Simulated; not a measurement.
# Te2Mo: properties of a relaxed candidate

Aim: for this structure of Te2Mo, see whether it has a gap, which orbitals make up the states near it and how charge is shared and get the carriers' masses.

Computed with an electronic-structure code (DFT PBE, scalar-relativistic, plane waves, PAW, unless a step's input says otherwise).

**1. The system as given**

The structure is hexagonal, space group P-6m2 (No. 187). Conventional cell: a = 3.555 Å, b = 3.555 Å, c = 17.518 Å, α = 90.00°, β = 90.00°, γ = 120.00°. Te (site symmetry 3m) is surrounded by 3 Mo at 2.74 Å. Mo (site symmetry -6m2) has 6 Te at 2.74 Å as nearest neighbours.

Coordinates:

```
CELL_PARAMETERS angstrom
3.55497 0.00000 0.00000
-1.77748 3.07869 0.00000
0.00000 0.00000 17.51816
ATOMIC_POSITIONS crystal
Te 0.33333 0.66667 0.89679
Te 0.33333 0.66667 0.10321
Mo 0.00000 0.00000 0.00000
```

At a tolerance of 0.02 Å it has space group P-6m2 (No. 187); it has 63.91 Å³/atom, an uncorrected energy of -0.26 eV/atom over the elements.

**2. Bands, states and charges**

input.yaml reads:

```yaml
crystal:
  lattice:
    - [3.5549667215, -2.9e-09, 0.0]
    - [-1.7774833583, 3.0786914919, 0.0]
    - [0.0, 0.0, 17.5181591292]
  atoms:
    - { symbol: Te, position: [0.3333333333, 0.6666666667, 0.8967943705] }
    - { symbol: Te, position: [0.3333333333, 0.6666666667, 0.1032056295] }
    - { symbol: Mo, position: [0.0, 0.0, 0.0] }
basis:
  ecutwfc: 420
kpoints:
  mp_grid: { grid: [12, 12, 2] }
  band_path:
    path:
      - [[0.0, 0.0, 0.0], [0.5, 0.0, 0.0], [0.33333333, 0.33333333, 0.0], [0.0, 0.0, 0.0], [0.0, 0.0, 0.5], [0.5, 0.0, 0.5], [0.33333333, 0.33333333, 0.5], [0.0, 0.0, 0.5]]
      - [[0.5, 0.0, 0.5], [0.5, 0.0, 0.0]]
      - [[0.33333333, 0.33333333, 0.5], [0.33333333, 0.33333333, 0.0]]
    npoints: 14
hamiltonian:
  xc: pbe
scf:
  occupations: { method: gaussian, width: 0.02 }
  n_extra_bands: 7
output:
  forces: true
  stress: true
  eigenvalues: true
  populations: true
  dos: { projected: true, de: 0.02, nscf_kmesh: { grid: [18, 18, 3] } }
  bader: true
  write_density: true
  write_potential: true
  elf: true
  volumetric_format: npy
```

On the command line:

```bash
$ dft run input.yaml --threads 1 --pin off --max-ram 2560MiB --backend cpu --events-out ev --progress --plain --runs-dir out
```

The program printed:

```text
Warning: RAYON_NUM_THREADS=1 ignored (pool sized by the plan → 1); use --threads N
scf.n_extra_bands = 7 over 23 filled bands (N_el = 46.0): the run solves 30 bands
Engine: dft, aarch64-unknown-linux-gnu
Pseudopotentials: kind: paw
Pseudopotential: Te, paw, valence charge 16, recommended cutoff 420 eV (normal), Te.paw
Pseudopotential: Mo, paw, valence charge 14, recommended cutoff 420 eV (normal), Mo.paw
Functional definition: PBE
  parameter kappa = 0.804
  parameter beta = 0.06672455060314922
  exchange = pbe_x(kappa = kappa, mu = beta*pi^2/3)
  correlation = pbe_c(beta = beta)
Crystal: 3 atoms, lattice volume = 191.730 Å³
Basis set: ecut = 420 eV, 3689 PW (Γ), exchange–correlation on 48×48×240 points (8 copies of the dense FFT grid, shifted against one another)
Bands: 30, of which v1, the nominal top of the filled ones, is band 23 counted from 1 (22 counted from 0)
Symmetry: 12 space group operations
Space group: P-6m2 (ITA 187), of the structure as read, at distance tolerance 5.8e-5 Å
k-points: 38 of 288 (time reversal used)
Non-local potential: Te, projectors of the file, l = 0: 2, l = 1: 2, l = 2: 2, l = 3: 2
Non-local potential: Mo, projectors of the file, l = 0: 3, l = 1: 2, l = 2: 2, l = 3: 1
PAW form: soft (Blöchl's): semilocal exchange-correlation on the pseudo side does not see the compensation charge
PAW one-centre angular grid: Te, 590 points (default); XC on 64 Gauss nodes
PAW one-centre angular grid: Mo, 590 points (default); XC on 64 Gauss nodes
Initial density: superposition of atomic densities (neutral atoms: chi_scale 0, normalization atom), corrected by the library's trained network
Initial wavefunctions: pseudopotential atomic-orbital guess
Functional: x = pbe(κ = 0.804, μ = 0.2195149727645171), c = pbe(β = 0.06672455060314922)
SCF iter   1: F=—  HF=-18916.722068 eV  |F-HF|=—  |Δ(HF+E_count)|=         —  Δρ=2.99e-3  dr2=6.09e-3  ethr=1.77e-3  ⟨swp⟩=10.2  Hψ=5883  notcnv=0
preconditioner: auto → Resta (q_TF=auto, 2.151 Å⁻¹)  ε∞=3.0  [insulator: Δε(μ)=1.092 eV  Ē_g=8.112 eV  σ=0.020 eV  W_gap=1.00  n_scr=28 (ndim 8)  ℏωp=11.4 eV  f_vac=0.581  D(μ)=0.00/eV (n_scr^D=0)  ε∞_Penn≈3.0  vacuum switching on, ρ_ref=4.8e-3 e/Å³]
SCF iter   2: F=—  HF=-18916.726912 eV  |F-HF|=—  |Δ(HF+E_count)|=   4.84e-3  Δρ=1.61e-3  dr2=1.73e-3  ethr=1.32e-5  ⟨swp⟩=3.1  Hψ=2730  notcnv=0  defer=94
SCF iter   3: F=—  HF=-18916.729474 eV  |F-HF|=—  |Δ(HF+E_count)|=   2.56e-3  Δρ=5.28e-4  dr2=1.07e-3  ethr=3.76e-6  ⟨swp⟩=2.0  Hψ=1562  notcnv=0  defer=94
SCF iter   4: F=—  HF=-18916.729432 eV  |F-HF|=—  |Δ(HF+E_count)|=   4.25e-5  Δρ=2.69e-4  dr2=5.26e-4  ethr=2.33e-6  ⟨swp⟩=2.0  Hψ=1274  notcnv=0  defer=94
SCF iter   5: F=—  HF=-18916.729389 eV  |F-HF|=—  |Δ(HF+E_count)|=   4.26e-5  Δρ=8.28e-5  dr2=4.49e-5  ethr=1.14e-6  ⟨swp⟩=1.3  Hψ=1064  notcnv=0  defer=94
SCF iter   6: F=—  HF=-18916.729452 eV  |F-HF|=—  |Δ(HF+E_count)|=   6.28e-5  Δρ=1.29e-5  dr2=5.39e-7  ethr=9.76e-8  ⟨swp⟩=2.0  Hψ=1292  notcnv=0  defer=94
SCF iter   7: F=-18916.729452 eV  HF=-18916.729452 eV  |F-HF|=1.25e-8  |Δ(HF+E_count)|=   6.77e-7  Δρ=5.09e-6  dr2=7.57e-8  ethr=2.17e-10  ⟨swp⟩=18.4  Hψ=9267  notcnv=0
SCF 1 converged in 7 iterations: F = -18916.729452 eV  dr2 = 7.57e-8
NSCF: frozen V_eff on 129 k-points
NSCF: frozen V_eff on 74 k-points
WARN: The output density's exchange-correlation potential varies sharply where the density is thin. Do not read a vacuum level from v_tot or v_xc, or from such a field of the output density. On a cell that repeats whose density bears no net charge and no dipole along the vacuum's axis use v_es (v_loc + v_h of the components); under efield.dipole_correction with no amplitude use v_es + v_field, which holds any external_charges[].barrier, or the levels of the report's work_function block, which leave it out; under a non-zero efield.amplitude the vacuum is tilted and has no level; on a cell that repeats and bears such a dipole with no correction it is tilted too, and efield.dipole_correction with no amplitude gives each side of its ramp a level where efield: is served; in a cell that repeats whose density bears a net charge (total_charge, or a fill off its count) it is curved and has none; of a slab under crystal.periodic whose density bears no net charge use v_es, which has a level on each side, short of where the two are joined; of another it falls or rises all the way out and has none; of a slab beside external_charges read slab_vacuum_level instead, which it has where they leave it neutral. The grid or the basis barely resolves most such structure, and the values can differ between equally converged runs; as a rule a tighter scf.convergence.dr2_threshold does not remove it. Where the density itself ripples (under the LDA too) a higher basis.ecutwfc lessens it. The files hold the spikes' plane waves up to the density's cutoff. Files: v_tot_of_output_density and the like, and their columns of v_z.tsv (output.write_potential); v_xc_of_output_density and the like, and their columns of v_comp_z.tsv (output.write_potential_components). Measured: with its Gaussian average of σ = 0.25 Å subtracted twice, the exchange-correlation potential is over 0.1 eV at 512 of the grid points where the equally averaged density (valence and model cores) is under 1e-3 e/Å³, and 0.661 eV at the most among them, at an averaged density of 4.7e-8 e/Å³. See output.write_potential in the manual, Limitations
SCF converged after 7 iterations
Free energy (F): -18916.729452 eV
Harris-Foulkes:  -18916.729452 eV  (|F-HF|=1.25e-8)
Internal energy: -18916.729452 eV  (E = F + TS)
E sigma→0 (E₀):  -18916.729452 eV
Fermi energy:    2.388196 eV
--- Per-component energies (eV) ---
  E_band       = -1051.322483
  E_kinetic    = 802.727916
  E_local      = -27119.960299  (includes V_loc(G=0)·N_el)
  E_nonlocal   = -476.426734
  E_hartree    = 13542.349309
  E_xc         = -431.953673
  E_vxc        = -437.156288  (∫ρ·V_xc dr)
  E_paw        = -12526.919032  (= ΣΔE_a)
  E_vpaw       = -905.179165  (= ΣTr[D̂ρ^β])
  E_aug_tail   = -0.000319  (compensation charges beyond the density's cutoff)
  E_ewald      = 7293.453380
  E_smearing   = -0.000000  (= −TS)
  E_closure    = 0.000000  (closes the sum)
  Σ components = -18916.729452   (vs F -18916.729452, Δ=0.00e0)
--- Forces (eV/Å), atoms counted from 1 ---
  atom   1  Te     0.00000000    -0.00000000     0.00026429
  atom   2  Te     0.00000000    -0.00000000    -0.00026429
  atom   3  Mo    -0.00000000     0.00000000     0.00000000
  max |Σ_I F_I| component: 1.39e-17 eV/Å
--- Stress (GPa, compression-positive) ---
       -0.000602      -0.000000       0.000000
        0.000000      -0.000602       0.000000
        0.000000       0.000000      -0.001046
  P = ⅓ Tr σ = -0.0007 GPa (-0.007 kbar)
--- Band table (eV; the first three rows and the last of 38) ---
  k-point 0: bands = ["-58.8423", "-34.6618", "-34.6618", "-34.6516", "-34.6516", "-34.5926", "-34.5926", "-34.5821", "-34.5821", "-34.5683", "-34.5597", "-32.9847", "-32.8589", "-32.8589", "-10.6853", "-9.7559", "-3.0661", "0.1412", "0.2118", "0.2118", "0.9780", "0.9780", "1.3984", "4.8884", "4.8884", "5.1586", "5.1586", "5.9697", "6.4503", "7.3409"]
  k-point 1: bands = ["-58.8423", "-34.6618", "-34.6618", "-34.6516", "-34.6516", "-34.5926", "-34.5926", "-34.5821", "-34.5821", "-34.5683", "-34.5597", "-32.9847", "-32.8589", "-32.8589", "-10.6853", "-9.7559", "-3.0661", "0.1412", "0.2118", "0.2118", "0.9780", "0.9780", "1.3984", "4.8884", "4.8884", "5.1586", "5.1586", "6.0978", "6.2105", "7.7761"]
  k-point 2: bands = ["-58.8418", "-34.6612", "-34.6604", "-34.6525", "-34.6504", "-34.5932", "-34.5929", "-34.5838", "-34.5822", "-34.5677", "-34.5590", "-32.9805", "-32.8674", "-32.8604", "-10.5919", "-9.6909", "-2.9628", "-0.0446", "0.0001", "0.2887", "0.8526", "1.0663", "1.3892", "4.5023", "4.6174", "4.9569", "4.9699", "6.1359", "6.5677", "7.5231"]
  k-point 37: bands = ["-58.8335", "-34.6641", "-34.6449", "-34.6410", "-34.6405", "-34.6111", "-34.6006", "-34.5872", "-34.5872", "-34.5620", "-34.5486", "-32.9618", "-32.9226", "-32.9155", "-8.4675", "-8.2411", "-2.5901", "-2.4584", "-1.8969", "-1.0622", "-1.0577", "0.1261", "1.8492", "2.9272", "3.7287", "4.3463", "5.8515", "6.9256", "6.9939", "9.1851"]
--- Löwdin populations: 3 sites ---
  site symbol       q [e]
     0     Te     15.8870
     1     Te     15.8870
     2     Mo     14.0322
  spilling = 0.004215 (of n_electrons = 46.000000)
--- Bader charges: 3 sites ---
  site symbol  charge [e]  shift [e]
     0     Te     -0.3073     0.0003
     1     Te     -0.3073     0.0003
     2     Mo      0.6146     0.0006
  estimated error of the sums over rays = 6.5e-4 e
```

Wall time 1.7 min (1 thread of Arm Neoverse V1, shared host); peak memory 0.67 GiB.

Site by site:

```csv
atom,Löwdin electrons,Bader charge (e),Bader volume (Å³)
Te1,15.89,-0.31,34.3
Te2,15.89,-0.31,34.3
Mo3,14.03,+0.61,16.6
```

The Löwdin counts miss 0.19 of the 46 electrons, which the atomic orbitals do not span, so they are no charges.

From bands.tsv, the levels nearest the gap at the path's corners, in eV from the valence-band top:

| point | band 20 | band 21 | band 22 | band 23 | band 24 | band 25 | band 26 | band 27 |
| --- | --- | --- | --- | --- | --- | --- | --- | --- |
| Γ | -1.64 | -0.87 | -0.87 | -0.45 | 3.04 | 3.04 | 3.31 | 3.31 |
| M | -2.27 | -1.62 | -0.73 | -0.32 | 1.39 | 1.73 | 3.26 | 3.63 |
| K | -2.91 | -2.91 | -1.72 | 0.00 | 1.08 | 1.88 | 2.50 | 4.00 |
| Γ | -1.64 | -0.87 | -0.87 | -0.45 | 3.04 | 3.04 | 3.31 | 3.31 |
| A | -1.64 | -0.87 | -0.87 | -0.45 | 3.04 | 3.04 | 3.31 | 3.31 |
| L | -2.27 | -1.62 | -0.73 | -0.32 | 1.39 | 1.73 | 3.26 | 3.63 |
| H | -2.91 | -2.91 | -1.72 | 0.00 | 1.08 | 1.88 | 2.50 | 4.00 |
| A | -1.64 | -0.87 | -0.87 | -0.45 | 3.04 | 3.04 | 3.31 | 3.31 |
| L | -2.27 | -1.62 | -0.73 | -0.32 | 1.39 | 1.73 | 3.26 | 3.63 |
| M | -2.27 | -1.62 | -0.73 | -0.32 | 1.39 | 1.73 | 3.26 | 3.63 |
| H | -2.91 | -2.91 | -1.72 | 0.00 | 1.08 | 1.88 | 2.50 | 4.00 |
| K | -2.91 | -2.91 | -1.72 | 0.00 | 1.08 | 1.88 | 2.50 | 4.00 |

Highest filled and lowest empty level along the path:

```
distance (1/Å)  highest filled (eV)  lowest empty (eV)
          0.00                -0.45               3.04
          0.29                -0.51               2.16
          0.58                -0.87               1.45
          0.87                -0.39               1.45
          1.10                -0.28               1.41
          1.27                -0.21               1.40
          1.44                -0.10               1.22
          1.61                 0.00               1.08
          1.95                -0.36               1.42
          2.28                -0.62               1.47
          2.62                -0.46               2.66
          2.81                -0.45               3.04
          2.86                -0.45               3.04
          2.92                -0.45               3.04
          2.97                -0.45               3.04
          3.26                -0.51               2.16
          3.55                -0.87               1.45
          3.84                -0.39               1.45
          4.07                -0.28               1.41
          4.24                -0.21               1.40
          4.41                -0.10               1.22
          4.58                 0.00               1.08
          4.91                -0.36               1.42
          5.25                -0.62               1.47
          5.59                -0.46               2.66
          5.77                -0.32               1.39
          5.82                -0.32               1.39
          5.87                -0.32               1.39
          5.92                -0.32               1.39
          5.96                 0.00               1.08
          6.01                 0.00               1.08
          6.06                 0.00               1.08
          6.11                 0.00               1.08
```

States per cell in windows of 1 eV, from dos.tsv and pdos.tsv (zero at the valence-band top):

| from | to | total | Te 5p | Mo 4d |
| --- | --- | --- | --- | --- |
| -5 | -4 | 2.57 | 1.73 | 0.63 |
| -4 | -3 | 2.21 | 1.39 | 0.56 |
| -3 | -2 | 2.72 | 1.56 | 1.05 |
| -2 | -1 | 3.40 | 1.88 | 1.37 |
| -1 | 0 | 2.83 | 1.15 | 1.57 |
| 0 | 1 | 0.00 | 0.00 | 0.00 |
| 1 | 2 | 3.35 | 0.92 | 2.24 |
| 2 | 3 | 2.39 | 1.09 | 1.09 |
| 3 | 4 | 2.26 | 1.21 | 0.87 |
| 4 | 5 | 1.31 | 0.08 | 0.04 |

The solved bands begin to run out at 5.5 eV, so nothing above is shown.

Below -5 eV lie 32 or so more states.

Density in a lattice plane of the grid's cell (edges 3.55 and 17.52 Å, at 0.667 of the third edge), which holds Te.

Ten even steps from ' ' (0.00 e/Å³) to '@' (16.98 e/Å³):
```
            
  ::@@::    
            
            
            
            
            
            
            
            
            
            
            
            
            
            
            
  ::@@::    
            
            
```
Columns run along the first of these edges and rows up along the second, over one cell in 6 and 20 even steps from the bottom left corner. Atoms in the plane (fractional): Te at (0.33, 0.90), Te at (0.33, 0.10).

ELF in the same plane.

Values, 12 rows by 6 columns:
```
0.58 0.31 0.03 0.31 0.58 0.25
0.56 0.78 0.73 0.78 0.56 0.06
0.03 0.24 0.38 0.24 0.03 0.00
0.00 0.00 0.00 0.00 0.00 0.00
0.00 0.00 0.00 0.00 0.00 0.00
0.00 0.00 0.00 0.00 0.00 0.00
0.00 0.00 0.00 0.00 0.00 0.00
0.00 0.00 0.00 0.00 0.00 0.00
0.03 0.24 0.38 0.24 0.03 0.00
0.56 0.78 0.73 0.78 0.56 0.06
0.58 0.31 0.03 0.31 0.58 0.25
0.17 0.20 0.19 0.20 0.17 0.28
```
Columns run along the first of these edges and rows up along the second, over one cell in 6 and 12 even steps from the bottom left corner. Atoms in the plane (fractional): Te at (0.33, 0.90), Te at (0.33, 0.10).

Both are smooth fields of the valence electrons: close to the nuclei they are not physical.

Maxima of ELF outside the ion cores: 0.87 beside Te, off the lines to its neighbours, 1.6 Å from Te; 0.65 on the Te–Mo line, 1.2 Å from Te.

(Part 1 of 2 ends here.)
